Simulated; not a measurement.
# CaZn2P2: which structure is lowest

Aim: relax 2 candidate structures of CaZn2P2 by the same steps and rank them by energy.

A COD entry behind a cell of this session may itself be a prediction, so a difference from it is no test against experiment.

Computed with an electronic-structure code (DFT PBE, scalar-relativistic, plane waves, PAW, unless a step's input says otherwise).

**1. The structure to begin with**

The structure is trigonal, space group P-3m1 (No. 164). Conventional cell: a = 4.038 Å, b = 4.038 Å, c = 6.836 Å, α = 90.00°, β = 90.00°, γ = 120.00°. Ca (site symmetry -3m) has 6 P at 2.93 Å in its first shell of neighbours. Zn (site symmetry 3m) is surrounded by 4 P at 2.44 to 2.54 Å. P (site symmetry 3m) has 4 Zn at 2.44 to 2.54 Å and 3 Ca at 2.93 Å in its first shell of neighbours.

Coordinates:

```
CELL_PARAMETERS angstrom
4.03800 0.00000 0.00000
-2.01900 3.49701 0.00000
0.00000 0.00000 6.83600
ATOMIC_POSITIONS crystal
Ca 0.00000 0.00000 0.00000
Zn 0.33333 0.66667 0.63180
Zn 0.66667 0.33333 0.36820
P 0.33333 0.66667 0.26060
P 0.66667 0.33333 0.73940
```

This is candidate A: structure reported for this formula (P-3m1, No. 164).

**2. Quick check of gap, pressure and forces (candidate A)**

input.yaml reads:

```yaml
crystal:
  lattice:
    - [4.0379997486, 0.0, 0.0]
    - [-2.0189998743, 3.4970103628, 0.0]
    - [0.0, 0.0, 6.836]
  atoms:
    - { symbol: Ca, position: [0.0, 0.0, 0.0] }
    - { symbol: Zn, position: [0.3333333333, 0.6666666667, 0.6318] }
    - { symbol: Zn, position: [0.6666666667, 0.3333333333, 0.3682] }
    - { symbol: P, position: [0.3333333333, 0.6666666667, 0.2606] }
    - { symbol: P, position: [0.6666666667, 0.3333333333, 0.7394] }
basis:
  ecutwfc: 420
kpoints:
  mp_grid: { grid: [6, 6, 4] }
hamiltonian:
  xc: pbe
scf:
  occupations: { method: gaussian, width: 0.1 }
  lower_state_search: "off"
output:
  forces: true
  stress: true
  eigenvalues: true
```

The run is started by

```
> dft run input.yaml --threads 1 --pin off --max-ram 2560MiB --backend cpu --events-out ev --progress --plain --runs-dir out
```

The program printed (excerpt; [...] marks lines left out):

```text
Warning: RAYON_NUM_THREADS=1 ignored (pool sized by the plan → 1); use --threads N
[...]
Pseudopotentials: kind: paw
Pseudopotential: Ca, paw, valence charge 10, recommended cutoff 420 eV (normal), Ca.paw
Pseudopotential: Zn, paw, valence charge 12, recommended cutoff 420 eV (normal), Zn.paw
Pseudopotential: P, paw, valence charge 5, recommended cutoff 420 eV (normal), P.paw
Functional definition: PBE
[...]
Crystal: 5 atoms, lattice volume = 96.531 Å³
Basis set: ecut = 420 eV, 1883 PW (Γ), exchange–correlation on 54×54×96 points (8 copies of the dense FFT grid, shifted against one another)
Bands: 27, of which v1, the nominal top of the filled ones, is band 22 counted from 1 (21 counted from 0)
Symmetry: 12 space group operations
[...]
SCF converged after 7 iterations
Free energy (F): -9969.864351 eV
[...]
E sigma→0 (E₀):  -9969.864351 eV
Fermi energy:    8.784886 eV
[...]
--- Forces (eV/Å), atoms counted from 1 ---
  atom   1  Ca     0.00000000     0.00000000     0.00000000
  atom   2  Zn     0.00000000    -0.00000000     0.04576436
  atom   3  Zn     0.00000000     0.00000000    -0.04576436
  atom   4  P      0.00000000    -0.00000000     0.06070332
  atom   5  P      0.00000000     0.00000000    -0.06070332
[...]
--- Stress (GPa, compression-positive) ---
        0.148622       0.000000      -0.000000
        0.000000       0.148622      -0.000000
        0.000000       0.000000      -0.029067
  P = ⅓ Tr σ = 0.0894 GPa (0.894 kbar)
--- Band table (eV; the first three rows and the last of 24) ---
[... band rows left out ...]
[...]
```

It took 4.8 s on 1 thread of Arm Neoverse V1, shared host; peak memory 0.36 GiB.

From the probe: pressure 0.1 GPa, largest force 0.06 eV/Å, gap on this mesh 0.88 eV. By this gap the next run takes a mesh of 12×12×4 and a smearing of 0.02 eV.

**3. Relaxing cell and atoms (candidate A)**

Edit input.yaml of step 2 so:

```diff
@@ -14,3 +14,3 @@
 kpoints:
-  mp_grid: { grid: [6, 6, 4] }
+  mp_grid: { grid: [12, 12, 4] }
 hamiltonian:
@@ -18,4 +18,3 @@
 scf:
-  occupations: { method: gaussian, width: 0.1 }
-  lower_state_search: "off"
+  occupations: { method: gaussian, width: 0.02 }
 output:
@@ -24 +23,6 @@
   eigenvalues: true
+relax:
+  adjacent_minimum: "off"
+  f_tol: 0.01
+  max_steps: 80
+  cell: { stress_tol: 0.05 }
```

The run is started by

```
> dft run input.yaml --threads 1 --pin off --max-ram 2560MiB --backend cpu --events-out ev --progress --plain --runs-dir out
```

The program printed:

```text
Warning: RAYON_NUM_THREADS=1 ignored (pool sized by the plan → 1); use --threads N
Engine: dft, aarch64-unknown-linux-gnu
Pseudopotentials: kind: paw
Pseudopotential: Ca, paw, valence charge 10, recommended cutoff 420 eV (normal), Ca.paw
Pseudopotential: Zn, paw, valence charge 12, recommended cutoff 420 eV (normal), Zn.paw
Pseudopotential: P, paw, valence charge 5, recommended cutoff 420 eV (normal), P.paw
Functional definition: PBE
  parameter kappa = 0.804
  parameter beta = 0.06672455060314922
  exchange = pbe_x(kappa = kappa, mu = beta*pi^2/3)
  correlation = pbe_c(beta = beta)
Crystal: 5 atoms, lattice volume = 96.531 Å³
Basis set: ecut = 420 eV, 1883 PW (Γ), exchange–correlation on 54×54×96 points (8 copies of the dense FFT grid, shifted against one another)
Bands: 27, of which v1, the nominal top of the filled ones, is band 22 counted from 1 (21 counted from 0)
Symmetry: 12 space group operations
Space group: P-3m1 (ITA 164), of the structure as read, at distance tolerance 4.6e-5 Å
k-points: 69 of 576
Non-local potential: Ca, projectors of the file, l = 0: 3, l = 1: 2, l = 2: 2
Non-local potential: Zn, projectors of the file, l = 0: 2, l = 1: 2, l = 2: 3, l = 3: 1
Non-local potential: P, projectors of the file, l = 0: 2, l = 1: 2, l = 2: 2
PAW form: soft (Blöchl's): semilocal exchange-correlation on the pseudo side does not see the compensation charge
PAW one-centre angular grid: Ca, 110 points (default); XC on 64 Gauss nodes
PAW one-centre angular grid: Zn, 590 points (default); XC on 64 Gauss nodes
PAW one-centre angular grid: P, 110 points (default); XC on 64 Gauss nodes
Initial density: superposition of atomic densities (neutral atoms: chi_scale 0, normalization atom), corrected by the library's trained network
Initial wavefunctions: pseudopotential atomic-orbital guess
Functional: x = pbe(κ = 0.804, μ = 0.2195149727645171), c = pbe(β = 0.06672455060314922)
SCF iter   1: F=—  HF=-9969.878969 eV  |F-HF|=—  |Δ(HF+E_count)|=         —  Δρ=1.78e-3  dr2=4.39e-3  ethr=1.77e-3  ⟨swp⟩=9.9  Hψ=11057  notcnv=0
preconditioner: auto → Resta (q_TF=auto, 2.393 Å⁻¹)  ε∞=5.7  [insulator: Δε(μ)=0.862 eV  Ē_g=11.313 eV  σ=0.020 eV  W_gap=1.00  n_scr=22 (ndim 8)  ℏωp=24.5 eV  f_vac=0.008  D(μ)=0.00/eV (n_scr^D=0)  ε∞_Penn≈5.7]
SCF iter   2: F=—  HF=-9969.877970 eV  |F-HF|=—  |Δ(HF+E_count)|=   9.99e-4  Δρ=1.09e-3  dr2=1.42e-3  ethr=9.98e-6  ⟨swp⟩=2.6  Hψ=3853  notcnv=0  defer=56
SCF iter   3: F=—  HF=-9969.878159 eV  |F-HF|=—  |Δ(HF+E_count)|=   1.90e-4  Δρ=8.49e-4  dr2=4.77e-4  ethr=3.24e-6  ⟨swp⟩=2.0  Hψ=3306  notcnv=0  defer=56
SCF iter   4: F=—  HF=-9969.877947 eV  |F-HF|=—  |Δ(HF+E_count)|=   2.12e-4  Δρ=1.90e-4  dr2=5.07e-5  ethr=1.08e-6  ⟨swp⟩=2.0  Hψ=2914  notcnv=0  defer=56
SCF iter   5: F=—  HF=-9969.877956 eV  |F-HF|=—  |Δ(HF+E_count)|=   8.94e-6  Δρ=8.68e-5  dr2=1.04e-5  ethr=1.15e-7  ⟨swp⟩=2.5  Hψ=3179  notcnv=0  defer=56
SCF iter   6: F=—  HF=-9969.877963 eV  |F-HF|=—  |Δ(HF+E_count)|=   6.80e-6  Δρ=2.05e-5  dr2=6.14e-7  ethr=2.37e-8  ⟨swp⟩=2.3  Hψ=3085  notcnv=0  defer=56
SCF iter   7: F=-9969.877964 eV  HF=-9969.877964 eV  |F-HF|=3.37e-8  |Δ(HF+E_count)|=   5.53e-7  Δρ=4.87e-6  dr2=3.42e-8  ethr=2.27e-10  ⟨swp⟩=8.2  Hψ=10116  notcnv=0
SCF 1 converged in 7 iterations: F = -9969.877964 eV  dr2 = 3.42e-8
relax step   1: F+E_penalty+E_count = -9969.87796374 eV  Δ(F+E_penalty+E_count) = +0.000e0 eV  max|allowed force component| = 6.669e-2 eV/Å  Δτ_max = 0.0000 Å  P = +0.080 GPa  Ω = 96.531 Å³  (7 SCF iters, dr2 threshold 1.00e-7 eV, accepted)
Crystal: 5 atoms, lattice volume = 96.891 Å³
Basis set: ecut = 420 eV, 1907 PW (Γ), exchange–correlation on 54×54×96 points (8 copies of the dense FFT grid, shifted against one another)
Initial density: handed on by an earlier stage of this run
Initial wavefunctions: those handed on with the density
iter 1 solved again at ethr=1.86e-6 eV; its pass at ethr=3.10e-3 eV (dr2=8.17e-4 eV) is discarded
SCF iter   1: F=—  HF=-9969.879062 eV  |F-HF|=—  |Δ(HF+E_count)|=         —  Δρ=4.28e-4  dr2=8.42e-4  ethr=1.86e-6  ⟨swp⟩=2.5  Hψ=10975  notcnv=0
preconditioner: auto → Resta (q_TF=auto, 2.392 Å⁻¹)  ε∞=5.7  [insulator: Δε(μ)=0.872 eV  Ē_g=11.307 eV  σ=0.020 eV  W_gap=1.00  n_scr=22 (ndim 8)  ℏωp=24.4 eV  f_vac=0.007  D(μ)=0.00/eV (n_scr^D=0)  ε∞_Penn≈5.7]
SCF iter   2: F=—  HF=-9969.878920 eV  |F-HF|=—  |Δ(HF+E_count)|=   1.42e-4  Δρ=2.13e-4  dr2=9.62e-5  ethr=1.86e-6  ⟨swp⟩=2.0  Hψ=2220  notcnv=0
SCF iter   3: F=—  HF=-9969.878907 eV  |F-HF|=—  |Δ(HF+E_count)|=   1.31e-5  Δρ=1.45e-4  dr2=1.66e-5  ethr=2.19e-7  ⟨swp⟩=2.0  Hψ=2967  notcnv=0
SCF iter   4: F=—  HF=-9969.878900 eV  |F-HF|=—  |Δ(HF+E_count)|=   6.97e-6  Δρ=4.79e-5  dr2=1.81e-6  ethr=3.76e-8  ⟨swp⟩=2.0  Hψ=2972  notcnv=0
SCF iter   5: F=-9969.878900 eV  HF=-9969.878900 eV  |F-HF|=8.08e-8  |Δ(HF+E_count)|=   1.78e-7  Δρ=1.17e-5  dr2=1.83e-7  ethr=6.32e-10  ⟨swp⟩=7.2  Hψ=8498  notcnv=0
SCF 2 converged in 5 iterations: F = -9969.878900 eV  dr2 = 1.83e-7
relax step   2: F+E_penalty+E_count = -9969.87889994 eV  Δ(F+E_penalty+E_count) = -9.362e-4 eV  max|allowed force component| = 2.903e-2 eV/Å  Δτ_max = 0.0092 Å  P = -0.108 GPa  Ω = 96.891 Å³  energy of the carried Pulay correction = -1.239e-4 eV  (5 SCF iters, dr2 threshold 2.78e-7 eV, accepted)
Crystal: 5 atoms, lattice volume = 96.777 Å³
iter 1 solved again at ethr=2.41e-7 eV; its pass at ethr=3.10e-3 eV (dr2=1.06e-4 eV) is discarded
SCF iter   1: F=—  HF=-9969.879136 eV  |F-HF|=—  |Δ(HF+E_count)|=         —  Δρ=1.65e-4  dr2=1.09e-4  ethr=2.41e-7  ⟨swp⟩=2.6  Hψ=10577  notcnv=0
preconditioner: auto → Resta (q_TF=auto, 2.392 Å⁻¹)  ε∞=5.7  [insulator: Δε(μ)=0.869 eV  Ē_g=11.299 eV  σ=0.020 eV  W_gap=1.00  n_scr=22 (ndim 8)  ℏωp=24.5 eV  f_vac=0.007  D(μ)=0.00/eV (n_scr^D=0)  ε∞_Penn≈5.7]
SCF iter   2: F=—  HF=-9969.879120 eV  |F-HF|=—  |Δ(HF+E_count)|=   1.62e-5  Δρ=7.85e-5  dr2=1.31e-5  ethr=2.41e-7  ⟨swp⟩=2.4  Hψ=2575  notcnv=0
SCF iter   3: F=—  HF=-9969.879118 eV  |F-HF|=—  |Δ(HF+E_count)|=   1.70e-6  Δρ=6.21e-5  dr2=3.96e-6  ethr=2.98e-8  ⟨swp⟩=2.0  Hψ=3020  notcnv=0
SCF iter   4: F=—  HF=-9969.879117 eV  |F-HF|=—  |Δ(HF+E_count)|=   1.30e-6  Δρ=1.96e-5  dr2=4.73e-7  ethr=8.99e-9  ⟨swp⟩=2.0  Hψ=2997  notcnv=0
SCF iter   5: F=-9969.879117 eV  HF=-9969.879117 eV  |F-HF|=1.42e-8  |Δ(HF+E_count)|=   3.84e-8  Δρ=5.54e-6  dr2=3.05e-8  ethr=1.28e-10  ⟨swp⟩=4.9  Hψ=9456  notcnv=0
SCF 3 converged in 5 iterations: F = -9969.879117 eV  dr2 = 3.05e-8
relax step   3: F+E_penalty+E_count = -9969.87911703 eV  Δ(F+E_penalty+E_count) = -2.171e-4 eV  max|allowed force component| = 1.412e-2 eV/Å  Δτ_max = 0.0037 Å  P = -0.037 GPa  Ω = 96.777 Å³  energy of the carried Pulay correction = -8.480e-5 eV  (5 SCF iters, dr2 threshold 5.62e-8 eV, accepted)
Crystal: 5 atoms, lattice volume = 96.721 Å³
iter 1 solved again at ethr=1.80e-8 eV; its pass at ethr=3.10e-3 eV (dr2=7.93e-6 eV) is discarded
SCF iter   1: F=—  HF=-9969.879218 eV  |F-HF|=—  |Δ(HF+E_count)|=         —  Δρ=1.22e-4  dr2=1.22e-5  ethr=1.80e-8  ⟨swp⟩=3.7  Hψ=11461  notcnv=0
preconditioner: auto → Resta (q_TF=auto, 2.393 Å⁻¹)  ε∞=5.7  [insulator: Δε(μ)=0.873 eV  Ē_g=11.303 eV  σ=0.020 eV  W_gap=1.00  n_scr=22 (ndim 8)  ℏωp=24.5 eV  f_vac=0.007  D(μ)=0.00/eV (n_scr^D=0)  ε∞_Penn≈5.7]
SCF iter   2: F=—  HF=-9969.879219 eV  |F-HF|=—  |Δ(HF+E_count)|=   1.74e-6  Δρ=5.75e-5  dr2=2.16e-6  ethr=1.80e-8  ⟨swp⟩=2.0  Hψ=2967  notcnv=0
SCF iter   3: F=—  HF=-9969.879219 eV  |F-HF|=—  |Δ(HF+E_count)|=   1.71e-7  Δρ=3.85e-5  dr2=8.63e-7  ethr=4.91e-9  ⟨swp⟩=2.0  Hψ=2942  notcnv=0
SCF iter   4: F=—  HF=-9969.879219 eV  |F-HF|=—  |Δ(HF+E_count)|=   2.91e-7  Δρ=7.94e-6  dr2=6.96e-8  ethr=1.96e-9  ⟨swp⟩=2.0  Hψ=2960  notcnv=0
SCF iter   5: F=-9969.879219 eV  HF=-9969.879219 eV  |F-HF|=6.82e-10  |Δ(HF+E_count)|=   1.14e-9  Δρ=1.89e-6  dr2=3.42e-9  ethr=4.33e-11  ⟨swp⟩=6.0  Hψ=7798  notcnv=0
SCF 4 converged in 5 iterations: F = -9969.879219 eV  dr2 = 3.42e-9
relax step   4: F+E_penalty+E_count = -9969.87921898 eV  Δ(F+E_penalty+E_count) = -1.020e-4 eV  max|allowed force component| = 2.250e-3 eV/Å  Δτ_max = 0.0029 Å  P = +0.014 GPa  Ω = 96.721 Å³  energy of the carried Pulay correction = -6.542e-5 eV  (5 SCF iters, dr2 threshold 1.91e-8 eV, accepted)
Basis set: ecut = 420 eV, 1883 PW (Γ), exchange–correlation on 60×60×96 points (8 copies of the dense FFT grid, shifted against one another)
Initial wavefunctions: pseudopotential atomic-orbital guess (no wavefunctions were taken with the density)
iter 1 solved again at ethr=2.03e-7 eV; its pass at ethr=3.10e-3 eV (dr2=8.92e-5 eV) is discarded
SCF iter   1: F=—  HF=-9969.879224 eV  |F-HF|=—  |Δ(HF+E_count)|=         —  Δρ=8.02e-5  dr2=1.36e-7  ethr=2.03e-7  ⟨swp⟩=3.7  Hψ=16113  notcnv=0
preconditioner: auto → Resta (q_TF=auto, 2.393 Å⁻¹)  ε∞=5.7  [insulator: Δε(μ)=0.872 eV  Ē_g=11.304 eV  σ=0.020 eV  W_gap=1.00  n_scr=22 (ndim 8)  ℏωp=24.5 eV  f_vac=0.007  D(μ)=0.00/eV (n_scr^D=0)  ε∞_Penn≈5.7]
SCF iter   2: F=—  HF=-9969.879272 eV  |F-HF|=—  |Δ(HF+E_count)|=   4.78e-5  Δρ=4.07e-5  dr2=4.37e-8  ethr=3.10e-10  ⟨swp⟩=3.0  Hψ=3709  notcnv=0
SCF iter   3: F=—  HF=-9969.879288 eV  |F-HF|=—  |Δ(HF+E_count)|=   1.63e-5  Δρ=5.05e-6  dr2=1.05e-8  ethr=9.94e-11  ⟨swp⟩=2.0  Hψ=2967  notcnv=0
SCF iter   4: F=—  HF=-9969.879288 eV  |F-HF|=—  |Δ(HF+E_count)|=   6.95e-8  Δρ=3.99e-7  dr2=1.64e-10  ethr=2.38e-11  ⟨swp⟩=2.0  Hψ=2995  notcnv=0
SCF iter   5: F=—  HF=-9969.879288 eV  |F-HF|=—  |Δ(HF+E_count)|=  1.64e-10  Δρ=2.29e-7  dr2=5.06e-11  ethr=1.00e-12  ⟨swp⟩=5.9  Hψ=7956  notcnv=0
SCF iter   6: F=-9969.879288 eV  HF=-9969.879288 eV  |F-HF|=5.82e-11  |Δ(HF+E_count)|=  3.64e-12  Δρ=1.02e-7  dr2=4.90e-12  ethr=1.00e-12  ⟨swp⟩=4.8  Hψ=6502  notcnv=0
SCF 5 converged in 6 iterations: F = -9969.879288 eV  dr2 = 4.90e-12
relax step   5: F+E_penalty+E_count = -9969.87928797 eV  Δ(F+E_penalty+E_count) = -6.899e-5 eV  max|allowed force component| = 2.237e-3 eV/Å  Δτ_max = 0.0000 Å  P = +0.014 GPa  Ω = 96.721 Å³  stress off target by 1.88e-2 GPa  SCF on the basis re-selected at this cell (its energy is not comparable with the rows above)  (6 SCF iters)
basis re-selected at this cell: Δ(F+E_penalty+E_count) = -6.899e-5 eV, ΔP = +0.000 GPa vs the last step (what re-selecting the basis moved, of the pressure what is left beyond the Pulay correction that the steps carried, after the strain that the cell walked since its last selection, with what the two solves' SCF thresholds leave and, on support functions, any second-order correction that the steps lacked; it is no measure of the basis error at this ecutwfc). The dense FFT grid was sized anew with the basis: this SCF ran on 30×30×48 points, the steps before it on 27×27×48, so part of this shift can come from that change (see relax.cell in the input reference). This SCF's stress stands 1.88e-2 GPa from its target on what of the cell is left free (relax.cell.stress_tol is 5.00e-2 GPa) and its largest allowed force component is 2.24e-3 eV/Å (relax.f_tol is 1.00e-2 eV/Å): within both
SCF converged after 6 iterations
Free energy (F): -9969.879288 eV
Harris-Foulkes:  -9969.879288 eV  (|F-HF|=5.82e-11)
Internal energy: -9969.879288 eV  (E = F + TS)
E sigma→0 (E₀):  -9969.879288 eV
Fermi energy:    8.749111 eV
--- Per-component energies (eV) ---
  E_band       = -65.517107
  E_kinetic    = 681.527611
  E_local      = -4628.419398  (includes V_loc(G=0)·N_el)
  E_nonlocal   = 1356.205061
  E_hartree    = 1896.519228
  E_xc         = -536.533449
  E_vxc        = -399.211450  (∫ρ·V_xc dr)
  E_paw        = -5650.012647  (= ΣΔE_a)
  E_vpaw       = -868.656717  (= ΣTr[D̂ρ^β])
  E_aug_tail   = -0.000749  (compensation charges beyond the density's cutoff)
  E_ewald      = -3089.164946
  E_smearing   = -0.000000  (= −TS)
  E_closure    = -0.000000  (closes the sum)
  Σ components = -9969.879288   (vs F -9969.879288, Δ=0.00e0)
--- Forces (eV/Å), atoms counted from 1 ---
  atom   1  Ca    -0.00000000    -0.00000000     0.00000000
  atom   2  Zn     0.00000000    -0.00000000     0.00043581
  atom   3  Zn     0.00000000     0.00000000    -0.00043581
  atom   4  P      0.00000000    -0.00000000    -0.00223701
  atom   5  P      0.00000000     0.00000000     0.00223701
  max |Σ_I F_I| component: 3.70e-17 eV/Å
--- Stress (GPa, compression-positive) ---
        0.018798       0.000000      -0.000000
       -0.000000       0.018798      -0.000000
       -0.000000      -0.000000       0.005240
  P = ⅓ Tr σ = 0.0143 GPa (0.143 kbar)
--- Band table (eV; the first three rows and the last of 69) ---
  k-point 0: bands = ["-32.4606", "-13.5408", "-13.4547", "-13.4547", "-3.4457", "-2.1671", "0.8912", "0.8912", "0.9585", "0.9585", "1.1984", "1.1984", "1.2464", "1.3097", "1.4406", "1.4406", "2.9858", "7.0067", "7.0067", "8.2471", "8.3132", "8.3132", "9.3074", "10.0210", "10.5873", "11.0338", "11.0338"]
  k-point 1: bands = ["-32.4606", "-13.5411", "-13.4547", "-13.4547", "-3.3341", "-2.3395", "0.8871", "0.8871", "0.9610", "0.9610", "1.0902", "1.2021", "1.2021", "1.3299", "1.4380", "1.4380", "3.5363", "7.1460", "7.1460", "7.1612", "8.0373", "8.0373", "9.3296", "10.5168", "11.1225", "11.1225", "11.2546"]
  k-point 2: bands = ["-32.4606", "-13.5413", "-13.4547", "-13.4547", "-3.1689", "-2.5635", "0.8832", "0.8832", "0.9633", "0.9633", "0.9926", "1.2057", "1.2057", "1.3325", "1.4354", "1.4354", "4.2560", "6.1807", "7.4947", "7.4947", "7.5726", "7.5726", "9.3629", "10.5116", "11.0772", "11.0772", "12.3483"]
  k-point 68: bands = ["-32.4529", "-13.5251", "-13.5251", "-13.5126", "-1.8944", "-1.8944", "1.0469", "1.0475", "1.0475", "1.1085", "1.1332", "1.2183", "1.2183", "1.3427", "1.6190", "1.6190", "3.1565", "3.1565", "4.3051", "5.3726", "6.4686", "6.4686", "10.4249", "10.4249", "12.3177", "12.8215", "12.8215"]
--- Relaxed structure (4 steps of the walk, 4 accepted, 1 SCFs on fresh bases) ---
  F+E_penalty+E_count = -9969.87928797 eV   max|allowed force component| = 2.237e-3 eV/Å   (the final SCF, on the basis selected at the relaxed cell)
  cell:  # Å, volume = 96.7208 Å³
    - [4.041521977055543, 0.0, 0.0]
    - [-2.0207609885277713, 3.500060702083209, -1.0962486752437297e-32]
    - [0.0, -2.1429607483363962e-32, 6.837535298990603]
  atoms:
    - { symbol: Ca, position: [-9.053414729141147e-35, -5.507361273174567e-35, 3.1720367831641444e-21] }
    - { symbol: Zn, position: [0.33333333333333337, 0.6666666666666667, 0.6337863702789502] }
    - { symbol: Zn, position: [0.6666666666666666, 0.33333333333333337, 0.3662136297210499] }
    - { symbol: P, position: [0.33333333333333337, 0.6666666666666667, 0.261934654276721] }
    - { symbol: P, position: [0.6666666666666666, 0.33333333333333337, 0.7380653457232791] }
```

Run time: 58 s. Hardware: 1 thread of Arm Neoverse V1, shared host; peak memory 0.46 GiB.

Step by step:

```
step  E - E(step 1) (eV/cell)  largest force component (eV/Å)  pressure (GPa)  volume (Å³)
   1                   0.0000                          0.0667            0.08        96.53
   2                  -0.0009                          0.0290           -0.11        96.89
   3                  -0.0012                          0.0141           -0.04        96.78
   4                  -0.0013                          0.0022            0.01        96.72
   5                  -0.0013                          0.0022            0.01        96.72
```

Step 1 is the start. Step 5 repeats the geometry before it on a plane-wave basis chosen anew for that cell, so its energy need not be comparable with the rows above.

|  | before | after | change |
| --- | --- | --- | --- |
| a (Å) | 4.038 | 4.042 | +0.1 % |
| b (Å) | 4.038 | 4.042 | +0.1 % |
| c (Å) | 6.836 | 6.838 | 0.0 % |
| volume (Å³/atom) | 19.31 | 19.34 | +0.2 % |
| shortest distance (Å) | 2.445 | 2.440 | -0.2 % |
| space group (0.01 Å) | P-3m1 | P-3m1 | same |

The run keeps the 12 symmetry operations of the start, so it could not have lowered the symmetry.

**4. Changing settings: occupations.method fermi_dirac, occupations.width 0.001, preconditioner none, accuracy low, ecutwfc left out**

input.yaml reads:

```yaml
crystal:
  lattice:
    - [4.0415219771, 0.0, 0.0]
    - [-2.0207609885, 3.5000607021, 0.0]
    - [0.0, 0.0, 6.837535299]
  atoms:
    - { symbol: Ca, position: [0.0, 0.0, 0.0] }
    - { symbol: Zn, position: [0.3333333333, 0.6666666667, 0.6337863703] }
    - { symbol: Zn, position: [0.6666666667, 0.3333333333, 0.3662136297] }
    - { symbol: P, position: [0.3333333333, 0.6666666667, 0.2619346543] }
    - { symbol: P, position: [0.6666666667, 0.3333333333, 0.7380653457] }
kpoints:
  mp_grid: { grid: [12, 12, 4] }
hamiltonian:
  xc: pbe
scf:
  occupations: { method: fermi_dirac, width: 0.001 }
  mixing: { preconditioner: none }
output:
  forces: true
  eigenvalues: true
  stress: true
accuracy: low
```

The run is started by

```
> dft run input.yaml --threads 1 --pin off --max-ram 2560MiB --backend cpu --events-out ev --progress --plain --runs-dir out
```

The program printed (excerpt; [...] marks lines left out):

```text
Warning: RAYON_NUM_THREADS=1 ignored (pool sized by the plan → 1); use --threads N
[...]
Pseudopotentials: kind: paw
Pseudopotential: Ca, paw, valence charge 10, recommended cutoff 420 eV (normal), Ca.paw
Pseudopotential: Zn, paw, valence charge 12, recommended cutoff 420 eV (normal), Zn.paw
Pseudopotential: P, paw, valence charge 5, recommended cutoff 420 eV (normal), P.paw
Functional definition: PBE
[...]
Crystal: 5 atoms, lattice volume = 96.721 Å³
[...]
  atom   2  Zn    -0.00000000     0.00000000     0.00040330
  atom   3  Zn     0.00000000    -0.00000000    -0.00040330
  atom   4  P     -0.00000000     0.00000000    -0.00215593
  atom   5  P      0.00000000    -0.00000000     0.00215593
[...]
--- Stress (GPa, compression-positive) ---
        0.018994      -0.000000      -0.000000
       -0.000000       0.018994       0.000000
       -0.000000      -0.000000       0.005593
  P = ⅓ Tr σ = 0.0145 GPa (0.145 kbar)
--- Band table (eV; the first three rows and the last of 69) ---
[... band rows left out ...]
[...]
```

Run time: 12 s. Hardware: 1 thread of Arm Neoverse V1, shared host; peak memory 0.42 GiB.

| run | ending | energy change | pressure (GPa) | gap (eV) | force (eV/Å) | cycles | time |
| --- | --- | --- | --- | --- | --- | --- | --- |
| step 3 | converged | 0 | 0.0 | 0.87 | 0.00 | - | 58 s |
| variant | converged | 0.0 meV/atom (σ→0) | 0.0 | 0.87 | 0.00 | 7 | 12 s |

The changed input (smearing, mixing and accuracy level) leaves the energy the same to the digits printed.

(Part 1 of 4 ends here.)
